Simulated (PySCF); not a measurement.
# Ge, Ge⁺, Ge²⁺, Ge³⁺: ionisation energies in x2c-TZVPPall plus 1 even-tempered diffuse shell per l, part 4 of 4

Aim: the ionisation energy of germanium from differences of total energies, at each level of theory, and how far each lands from the tabulated value where there is one.

PySCF 2.14.0; x2c-TZVPPall plus 1 even-tempered diffuse shell per l, scalar relativity by spin-free X2C-1e. The scripts are equivalent inputs of a driver's runs. The steps go on from the part before.

## (8) Ge³⁺

#### UHF

File input.py:

```python
from pyscf import gto, scf, dft, mp, cc
import basis_set_exchange as bse
mol = gto.M(atom="Ge 0 0 0", charge=3, spin=1, symmetry="D2h",
            basis=gto.basis.parse(bse.get_basis("x2c-TZVPPall", elements=["Ge"], fmt="nwchem", augment_diffuse=1)),
            nucmod="G")
mf = scf.UHF(mol).sfx2c1e()
mf.irrep_nelec = {'Ag': (6, 5), 'B1g': (1, 1), 'B2g': (1, 1), 'B3g': (1, 1), 'B1u': (2, 2), 'B2u': (2, 2), 'B3u': (2, 2)}
mf.kernel()
```

Log:

```text
damping factor = 0
level_shift factor = 0
DIIS = <class 'pyscf.scf.diis.CDIIS'>
diis_start_cycle = 1
diis_space = 10
diis_damp = 0
SCF conv_tol = 1e-09
SCF conv_tol_grad = None
number electrons alpha = 15  beta = 14
cycle= 1 E= -2095.035088807  delta_E= -1.15e-10  |g|= 7.41e-06  |ddm|= 1.33e-05
converged SCF energy = -2095.035088807  <S^2> = 0.75031636  2S+1 = 2.0003163
```

It used 0.21 s of CPU time after the integrals (shared host).

The occupied shells:

```
shell  electrons  mean orbital energy (eV)  spread (eV)  rms radius (bohr)
 1s α          1                  -11214.0            0             0.0542
 1s β          1                  -11213.8            0             0.0542
 2s α          1                   -1488.1            0              0.227
 2s β          1                   -1487.8            0              0.227
 2p α          3                   -1300.0            0              0.203
 2p β          3                   -1300.0            0              0.203
 3s α          1                   -235.56            0              0.668
 3s β          1                   -234.90            0              0.668
 3p α          3                   -175.68            0              0.700
 3p β          3                   -175.46            0              0.700
 3d α          5                   -77.434            0              0.802
 3d β          5                   -77.266            0              0.802
 4s α          1                   -44.732            0               2.01
```

⟨S²⟩ = 0.750, ⟨L²⟩ = 0.00.

#### LDA

input.py, as changed from the run before:

```diff
@@ -5,3 +5,3 @@
             nucmod="G")
-mf = scf.UHF(mol).sfx2c1e()
+mf = dft.UKS(mol, xc="LDA,VWN").sfx2c1e()
 mf.irrep_nelec = {'Ag': (6, 5), 'B1g': (1, 1), 'B2g': (1, 1), 'B3g': (1, 1), 'B1u': (2, 2), 'B2u': (2, 2), 'B3u': (2, 2)}
```

Log:

```text
damping factor = 0
level_shift factor = 0
DIIS = <class 'pyscf.scf.diis.CDIIS'>
diis_start_cycle = 1
diis_space = 10
diis_damp = 0
SCF conv_tol = 1e-09
SCF conv_tol_grad = None
number electrons alpha = 15  beta = 14
XC functionals = LDA,VWN
    P. A. M. Dirac.,  Math. Proc. Cambridge Philos. Soc. 26, 376 (1930)
    F. Bloch.,  Z. Phys. 57, 545 (1929)
    S. H. Vosko, L. Wilk, and M. Nusair.,  Can. J. Phys. 58, 1200 (1980)
cycle= 1 E= -2093.26006518649  delta_E= -0.00687  |g|= 0.255  |ddm|= 0.229
cycle= 2 E= -2093.25692311795  delta_E= 0.00314  |g|= 0.301  |ddm|= 0.178
cycle= 3 E= -2093.26758142402  delta_E= -0.0107  |g|= 0.000602  |ddm|= 0.0959
cycle= 4 E= -2093.26758145745  delta_E= -3.34e-08  |g|= 0.000108  |ddm|= 0.00023
cycle= 5 E= -2093.26758145892  delta_E= -1.47e-09  |g|= 1.05e-06  |ddm|= 3.92e-05
cycle= 6 E= -2093.26758145892  delta_E= 3.64e-12  |g|= 1.2e-07  |ddm|= 7.27e-07
converged SCF energy = -2093.26758145892  <S^2> = 0.75031798  2S+1 = 2.000318
```

It used 0.45 s of CPU time after the integrals (shared host).

#### PBE

input.py, as changed from the run before:

```diff
@@ -5,3 +5,3 @@
             nucmod="G")
-mf = dft.UKS(mol, xc="LDA,VWN").sfx2c1e()
+mf = dft.UKS(mol, xc="PBE").sfx2c1e()
 mf.irrep_nelec = {'Ag': (6, 5), 'B1g': (1, 1), 'B2g': (1, 1), 'B3g': (1, 1), 'B1u': (2, 2), 'B2u': (2, 2), 'B3u': (2, 2)}
```

Log:

```text
damping factor = 0
level_shift factor = 0
DIIS = <class 'pyscf.scf.diis.CDIIS'>
diis_start_cycle = 1
diis_space = 10
diis_damp = 0
SCF conv_tol = 1e-09
SCF conv_tol_grad = None
number electrons alpha = 15  beta = 14
XC functionals = PBE
    J. P. Perdew, K. Burke, and M. Ernzerhof.,  Phys. Rev. Lett. 77, 3865 (1996)
    J. P. Perdew, K. Burke, and M. Ernzerhof.,  Phys. Rev. Lett. 78, 1396 (1997)
    J. P. Perdew, K. Burke, and M. Ernzerhof.,  Phys. Rev. Lett. 77, 3865 (1996)
    J. P. Perdew, K. Burke, and M. Ernzerhof.,  Phys. Rev. Lett. 78, 1396 (1997)
cycle= 1 E= -2096.28655007864  delta_E= -0.00581  |g|= 0.21  |ddm|= 0.182
cycle= 2 E= -2096.28448367119  delta_E= 0.00207  |g|= 0.247  |ddm|= 0.146
cycle= 3 E= -2096.29172130453  delta_E= -0.00724  |g|= 0.000174  |ddm|= 0.0791
cycle= 4 E= -2096.29172131169  delta_E= -7.16e-09  |g|= 8.82e-05  |ddm|= 0.000253
cycle= 5 E= -2096.29172131268  delta_E= -9.9e-10  |g|= 1.44e-06  |ddm|= 3.36e-05
converged SCF energy = -2096.29172131268  <S^2> = 0.75030292  2S+1 = 2.0003029
```

CPU time 0.63 s on a shared host, the integrals not counted.

#### PBE0

input.py, as changed from the run before:

```diff
@@ -5,3 +5,3 @@
             nucmod="G")
-mf = dft.UKS(mol, xc="PBE").sfx2c1e()
+mf = dft.UKS(mol, xc="PBE0").sfx2c1e()
 mf.irrep_nelec = {'Ag': (6, 5), 'B1g': (1, 1), 'B2g': (1, 1), 'B3g': (1, 1), 'B1u': (2, 2), 'B2u': (2, 2), 'B3u': (2, 2)}
```

Log:

```text
damping factor = 0
level_shift factor = 0
DIIS = <class 'pyscf.scf.diis.CDIIS'>
diis_start_cycle = 1
diis_space = 10
diis_damp = 0
SCF conv_tol = 1e-09
SCF conv_tol_grad = None
number electrons alpha = 15  beta = 14
XC functionals = PBE0
    C. Adamo and V. Barone.,  J. Chem. Phys. 110, 6158 (1999)
    M. Ernzerhof and G. E. Scuseria.,  J. Chem. Phys. 110, 5029 (1999)
cycle= 1 E= -2096.33002479579  delta_E= -0.00409  |g|= 0.119  |ddm|= 0.136
cycle= 2 E= -2096.33002242434  delta_E= 2.37e-06  |g|= 0.118  |ddm|= 0.0848
cycle= 3 E= -2096.33163375737  delta_E= -0.00161  |g|= 0.000942  |ddm|= 0.0383
cycle= 4 E= -2096.33163387284  delta_E= -1.15e-07  |g|= 2.14e-05  |ddm|= 0.00102
cycle= 5 E= -2096.33163387292  delta_E= -8.05e-11  |g|= 1.51e-06  |ddm|= 1.37e-05
converged SCF energy = -2096.33163387292  <S^2> = 0.75028456  2S+1 = 2.0002845
```

It used 0.69 s of CPU time after the integrals (shared host).

#### r2SCAN

input.py, as changed from the run before:

```diff
@@ -5,3 +5,3 @@
             nucmod="G")
-mf = dft.UKS(mol, xc="PBE0").sfx2c1e()
+mf = dft.UKS(mol, xc="R2SCAN").sfx2c1e()
 mf.irrep_nelec = {'Ag': (6, 5), 'B1g': (1, 1), 'B2g': (1, 1), 'B3g': (1, 1), 'B1u': (2, 2), 'B2u': (2, 2), 'B3u': (2, 2)}
```

Log:

```text
damping factor = 0
level_shift factor = 0
DIIS = <class 'pyscf.scf.diis.CDIIS'>
diis_start_cycle = 1
diis_space = 10
diis_damp = 0
SCF conv_tol = 1e-09
SCF conv_tol_grad = None
number electrons alpha = 15  beta = 14
XC functionals = R2SCAN
    J. W. Furness, A. D. Kaplan, J. Ning, J. P. Perdew, and J. Sun.,  J. Phys. Chem. Lett. 11, 8208-8215 (2020)
    J. W. Furness, A. D. Kaplan, J. Ning, J. P. Perdew, and J. Sun.,  J. Phys. Chem. Lett. 11, 9248-9248 (2020)
    J. W. Furness, A. D. Kaplan, J. Ning, J. P. Perdew, and J. Sun.,  J. Phys. Chem. Lett. 11, 8208-8215 (2020)
    J. W. Furness, A. D. Kaplan, J. Ning, J. P. Perdew, and J. Sun.,  J. Phys. Chem. Lett. 11, 9248-9248 (2020)
cycle= 1 E= -2096.56053247591  delta_E= -0.00534  |g|= 0.126  |ddm|= 0.164
cycle= 2 E= -2096.56017850111  delta_E= 0.000354  |g|= 0.138  |ddm|= 0.0958
cycle= 3 E= -2096.56243494246  delta_E= -0.00226  |g|= 0.000674  |ddm|= 0.0431
cycle= 4 E= -2096.56243529021  delta_E= -3.48e-07  |g|= 4.69e-05  |ddm|= 0.00373
cycle= 5 E= -2096.56243529082  delta_E= -6.06e-10  |g|= 7.53e-06  |ddm|= 9.73e-05
converged SCF energy = -2096.56243529082  <S^2> = 0.75072436  2S+1 = 2.0007242
```

CPU time 1.4 s on a shared host, the integrals not counted.

#### r2SCAN0

input.py, as changed from the run before:

```diff
@@ -5,3 +5,3 @@
             nucmod="G")
-mf = dft.UKS(mol, xc="R2SCAN").sfx2c1e()
+mf = dft.UKS(mol, xc="HYB_MGGA_XC_R2SCAN0").sfx2c1e()
 mf.irrep_nelec = {'Ag': (6, 5), 'B1g': (1, 1), 'B2g': (1, 1), 'B3g': (1, 1), 'B1u': (2, 2), 'B2u': (2, 2), 'B3u': (2, 2)}
```

Log:

```text
damping factor = 0
level_shift factor = 0
DIIS = <class 'pyscf.scf.diis.CDIIS'>
diis_start_cycle = 1
diis_space = 10
diis_damp = 0
SCF conv_tol = 1e-09
SCF conv_tol_grad = None
number electrons alpha = 15  beta = 14
XC functionals = HYB_MGGA_XC_R2SCAN0
    M. Bursch, H. Neugebauer, S. Ehlert, and S. Grimme.,  J. Chem. Phys. 156, 134105 (2022)
cycle= 1 E= -2096.53787626354  delta_E= -0.0034  |g|= 0.0743  |ddm|= 0.13
cycle= 2 E= -2096.53796399718  delta_E= -8.77e-05  |g|= 0.0691  |ddm|= 0.061
cycle= 3 E= -2096.53852025218  delta_E= -0.000556  |g|= 0.00106  |ddm|= 0.022
cycle= 4 E= -2096.53852067214  delta_E= -4.2e-07  |g|= 9.02e-05  |ddm|= 0.00365
cycle= 5 E= -2096.53852067365  delta_E= -1.51e-09  |g|= 4.71e-06  |ddm|= 0.000133
cycle= 6 E= -2096.53852067366  delta_E= -7.28e-12  |g|= 3.66e-07  |ddm|= 2.85e-06
converged SCF energy = -2096.53852067366  <S^2> = 0.75053217  2S+1 = 2.0005321
```

CPU time 1.7 s on a shared host, the integrals not counted.

#### BLYP

input.py, as changed from the run before:

```diff
@@ -5,3 +5,3 @@
             nucmod="G")
-mf = dft.UKS(mol, xc="HYB_MGGA_XC_R2SCAN0").sfx2c1e()
+mf = dft.UKS(mol, xc="BLYP").sfx2c1e()
 mf.irrep_nelec = {'Ag': (6, 5), 'B1g': (1, 1), 'B2g': (1, 1), 'B3g': (1, 1), 'B1u': (2, 2), 'B2u': (2, 2), 'B3u': (2, 2)}
```

Log:

```text
damping factor = 0
level_shift factor = 0
DIIS = <class 'pyscf.scf.diis.CDIIS'>
diis_start_cycle = 1
diis_space = 10
diis_damp = 0
SCF conv_tol = 1e-09
SCF conv_tol_grad = None
number electrons alpha = 15  beta = 14
XC functionals = BLYP
    A. D. Becke.,  Phys. Rev. A 38, 3098 (1988)
    C. Lee, W. Yang, and R. G. Parr.,  Phys. Rev. B 37, 785 (1988)
    B. Miehlich, A. Savin, H. Stoll, and H. Preuss.,  Chem. Phys. Lett. 157, 200 (1989)
cycle= 1 E= -2096.68141691375  delta_E= -0.00624  |g|= 0.233  |ddm|= 0.203
cycle= 2 E= -2096.67859923922  delta_E= 0.00282  |g|= 0.28  |ddm|= 0.161
cycle= 3 E= -2096.68787519159  delta_E= -0.00928  |g|= 0.000683  |ddm|= 0.0881
cycle= 4 E= -2096.68787527233  delta_E= -8.07e-08  |g|= 0.000111  |ddm|= 0.00046
cycle= 5 E= -2096.68787527384  delta_E= -1.51e-09  |g|= 9.98e-07  |ddm|= 3.61e-05
cycle= 6 E= -2096.68787527384  delta_E= -9.09e-13  |g|= 1.9e-07  |ddm|= 9.72e-07
converged SCF energy = -2096.68787527384  <S^2> = 0.75021099  2S+1 = 2.000211
```

CPU time 0.74 s on a shared host, the integrals not counted.

#### PBEsol

input.py, as changed from the run before:

```diff
@@ -5,3 +5,3 @@
             nucmod="G")
-mf = dft.UKS(mol, xc="BLYP").sfx2c1e()
+mf = dft.UKS(mol, xc="PBEsol").sfx2c1e()
 mf.irrep_nelec = {'Ag': (6, 5), 'B1g': (1, 1), 'B2g': (1, 1), 'B3g': (1, 1), 'B1u': (2, 2), 'B2u': (2, 2), 'B3u': (2, 2)}
```

Log:

```text
damping factor = 0
level_shift factor = 0
DIIS = <class 'pyscf.scf.diis.CDIIS'>
diis_start_cycle = 1
diis_space = 10
diis_damp = 0
SCF conv_tol = 1e-09
SCF conv_tol_grad = None
number electrons alpha = 15  beta = 14
XC functionals = PBEsol
    J. P. Perdew, A. Ruzsinszky, G. I. Csonka, O. A. Vydrov, G. E. Scuseria, L. A. Constantin, X. Zhou, and K. Burke.,  Phys. Rev. Lett. 100, 136406 (2008)
    J. P. Perdew, A. Ruzsinszky, G. I. Csonka, O. A. Vydrov, G. E. Scuseria, L. A. Constantin, X. Zhou, and K. Burke.,  Phys. Rev. Lett. 100, 136406 (2008)
cycle= 1 E= -2094.72199168188  delta_E= -0.00601  |g|= 0.226  |ddm|= 0.203
cycle= 2 E= -2094.71965814541  delta_E= 0.00233  |g|= 0.265  |ddm|= 0.158
cycle= 3 E= -2094.72795965677  delta_E= -0.0083  |g|= 0.000396  |ddm|= 0.0852
cycle= 4 E= -2094.72795967282  delta_E= -1.6e-08  |g|= 7.98e-05  |ddm|= 0.000185
cycle= 5 E= -2094.72795967366  delta_E= -8.43e-10  |g|= 4.98e-06  |ddm|= 3.57e-05
converged SCF energy = -2094.72795967366  <S^2> = 0.75042935  2S+1 = 2.0004293
```

It used 0.63 s of CPU time after the integrals (shared host).

#### B3LYP

input.py, as changed from the run before:

```diff
@@ -5,3 +5,3 @@
             nucmod="G")
-mf = dft.UKS(mol, xc="PBEsol").sfx2c1e()
+mf = dft.UKS(mol, xc="B3LYP").sfx2c1e()
 mf.irrep_nelec = {'Ag': (6, 5), 'B1g': (1, 1), 'B2g': (1, 1), 'B3g': (1, 1), 'B1u': (2, 2), 'B2u': (2, 2), 'B3u': (2, 2)}
```

Log:

```text
damping factor = 0
level_shift factor = 0
DIIS = <class 'pyscf.scf.diis.CDIIS'>
diis_start_cycle = 1
diis_space = 10
diis_damp = 0
SCF conv_tol = 1e-09
SCF conv_tol_grad = None
number electrons alpha = 15  beta = 14
XC functionals = B3LYP
    P. J. Stephens, F. J. Devlin, C. F. Chabalowski, and M. J. Frisch.,  J. Phys. Chem. 98, 11623 (1994)
cycle= 1 E= -2096.6256039576  delta_E= -0.00524  |g|= 0.154  |ddm|= 0.164
cycle= 2 E= -2096.62532165594  delta_E= 0.000282  |g|= 0.16  |ddm|= 0.107
cycle= 3 E= -2096.62831028903  delta_E= -0.00299  |g|= 0.000611  |ddm|= 0.0512
cycle= 4 E= -2096.62831033664  delta_E= -4.76e-08  |g|= 2.16e-05  |ddm|= 0.000689
cycle= 5 E= -2096.62831033672  delta_E= -7.05e-11  |g|= 2.16e-06  |ddm|= 1.66e-05
converged SCF energy = -2096.62831033672  <S^2> = 0.75017897  2S+1 = 2.000179
```

CPU time 0.74 s on a shared host, the integrals not counted.

## (9) Ge³⁺, continued

#### MP2 (valence and next inner shell)

input.py, as its differences from that of step 8:

```diff
@@ -5,4 +5,5 @@
             nucmod="G")
-mf = dft.UKS(mol, xc="B3LYP").sfx2c1e()
+mf = scf.UHF(mol).sfx2c1e()
 mf.irrep_nelec = {'Ag': (6, 5), 'B1g': (1, 1), 'B2g': (1, 1), 'B3g': (1, 1), 'B1u': (2, 2), 'B2u': (2, 2), 'B3u': (2, 2)}
 mf.kernel()
+mp.UMP2(mf, frozen=5).kernel()
```

This step left no log, only its results.

It used 0.13 s of CPU time after the integrals (shared host).

With 19 electrons correlated, the MP2 correlation energy is -0.25551 hartree (-0.08584 same spin, -0.16967 opposite spin); the SCS form gives -0.23222. Largest pairs of shells: 3d-3d -0.1026, 3p-3d -0.0842, 3p-3p -0.0219, 3s-3d -0.0204, 3s-3p -0.0115.

## (10) How the shells move

Highest occupied Hartree-Fock shell of each state: Ge 4p α at -7.881 eV; Ge⁺ 4p α at -15.521 eV; Ge²⁺ 4s at -32.440 eV; Ge³⁺ 4s α at -44.732 eV.

## (11) The energy differences

Ionisation energy: Ge [Ar] 3d10 4s2 4p2 (3P) → Ge⁺ [Ar] 3d10 4s2 4p1 (2P).

```
                                method  value (eV)  error (eV)  CPU time, both states (s)
                                   UHF       7.404      -0.522                        4.3
                                   LDA       8.008      +0.083                       0.89
                                   PBE       7.885      -0.040                        1.5
                                  PBE0       7.915      -0.010                        1.6
                                r2SCAN       8.045      +0.120                        3.2
                               r2SCAN0       8.038      +0.113                        3.6
                                  BLYP       7.693      -0.232                        1.5
                                PBEsol       7.890      -0.036                        1.5
                                 B3LYP       7.869      -0.056                        1.7
                         MP2 (valence)       7.748      -0.178                        4.4
                     SCS-MP2 (valence)       7.672      -0.253                        4.4
    MP2 (valence and next inner shell)       7.837      -0.088                        4.6
SCS-MP2 (valence and next inner shell)       7.731      -0.194                        4.6
```

Reference: 7.925 eV (measured; NIST levels, between the centres of gravity of the two terms). Errors of the correlated levels include the incompleteness of this basis.

Ionisation energy: Ge⁺ [Ar] 3d10 4s2 4p1 (2P) → Ge²⁺ [Ar] 3d10 4s2 (1S).

```
                                method  value (eV)  error (eV)  CPU time, both states (s)
                                   UHF      15.200      -0.588                        2.2
                                   LDA      15.854      +0.065                       0.82
                                   PBE      15.741      -0.047                        1.4
                                  PBE0      15.765      -0.023                        1.5
                                r2SCAN      15.924      +0.136                        2.9
                               r2SCAN0      15.909      +0.121                        3.1
                                  BLYP      15.650      -0.139                        1.4
                                PBEsol      15.732      -0.057                        1.4
                                 B3LYP      15.811      +0.022                        1.6
                         MP2 (valence)      15.439      -0.350                        2.3
                     SCS-MP2 (valence)      15.427      -0.361                        2.3
    MP2 (valence and next inner shell)      15.579      -0.210                        2.5
SCS-MP2 (valence and next inner shell)      15.523      -0.266                        2.5
```

Reference: 15.789 eV (measured; NIST levels, between the centres of gravity of the two terms). Errors of the correlated levels include the incompleteness of this basis.

Ionisation energy: Ge²⁺ [Ar] 3d10 4s2 (1S) → Ge³⁺ [Ar] 3d10 4s1 (2S).

```
                                method  value (eV)  error (eV)  CPU time, both states (s)
                                   UHF      32.186      -1.872                       0.41
                                   LDA      34.797      +0.740                       0.83
                                   PBE      34.392      +0.335                        1.3
                                  PBE0      34.026      -0.031                        1.4
                                r2SCAN      34.025      -0.033                        2.7
                               r2SCAN0      33.824      -0.234                        3.1
                                  BLYP      34.583      +0.526                        1.4
                                PBEsol      34.307      +0.249                        1.3
                                 B3LYP      34.477      +0.419                        1.5
                         MP2 (valence)      32.948      -1.109                           
                     SCS-MP2 (valence)      33.101      -0.957                           
    MP2 (valence and next inner shell)      33.388      -0.670                       0.67
SCS-MP2 (valence and next inner shell)      33.452      -0.605                       0.67
```

Reference: 34.058 eV (measured; NIST levels, between the centres of gravity of the two terms). Errors of the correlated levels include the incompleteness of this basis.

Times are CPU seconds on a shared host without the integrals; correlated rows include their Hartree-Fock run, whose time holds the symmetry-adapted start and any spin-orbit constants, while functionals begin from orbitals already made.

## (12) Summary of results

What follows sums up all 4 parts.

```
               quantity                                                                       value
  ionisation energy, Ge     UHF 7.404, MP2 (valence and next inner shell) 7.837 eV; reference 7.925
 ionisation energy, Ge⁺  UHF 15.200, MP2 (valence and next inner shell) 15.579 eV; reference 15.789
ionisation energy, Ge²⁺  UHF 32.186, MP2 (valence and next inner shell) 33.388 eV; reference 34.058
```

Each level's miss and price (over 3 differences):

```
                                method  mean absolute miss against the measured values (with the measured fine structure taken into account where it is known) (eV)  CPU time, both states (s)
                                   UHF                                                                                                                        0.994                        2.3
                                   LDA                                                                                                                        0.296                       0.85
                                   PBE                                                                                                                        0.141                        1.4
                                  PBE0                                                                                                                        0.021                        1.5
                                r2SCAN                                                                                                                        0.096                        2.9
                               r2SCAN0                                                                                                                        0.156                        3.2
                                  BLYP                                                                                                                        0.299                        1.4
                                PBEsol                                                                                                                        0.114                        1.4
                                 B3LYP                                                                                                                        0.166                        1.6
                         MP2 (valence)                                                                                                                        0.546                           
                     SCS-MP2 (valence)                                                                                                                        0.524                           
    MP2 (valence and next inner shell)                                                                                                                        0.322                        2.6
SCS-MP2 (valence and next inner shell)                                                                                                                        0.355                        2.6
```

What this shows: PBE0 lands nearest to the measured values (mean absolute error over 3 measured values 0.02 eV); UHF misses by most (0.99 eV). Hartree-Fock falls short because the species with more electrons holds more correlation energy, which it lacks. PBE is off by -0.04, -0.05, +0.33 eV. All values hold for this basis alone; no basis-set limit was taken. The dearest level timed, r2SCAN0, costs 3.8 times the cheapest, LDA, and differs from the measured values (with the measured fine structure taken into account where it is known) by 0.16 against 0.30 eV.
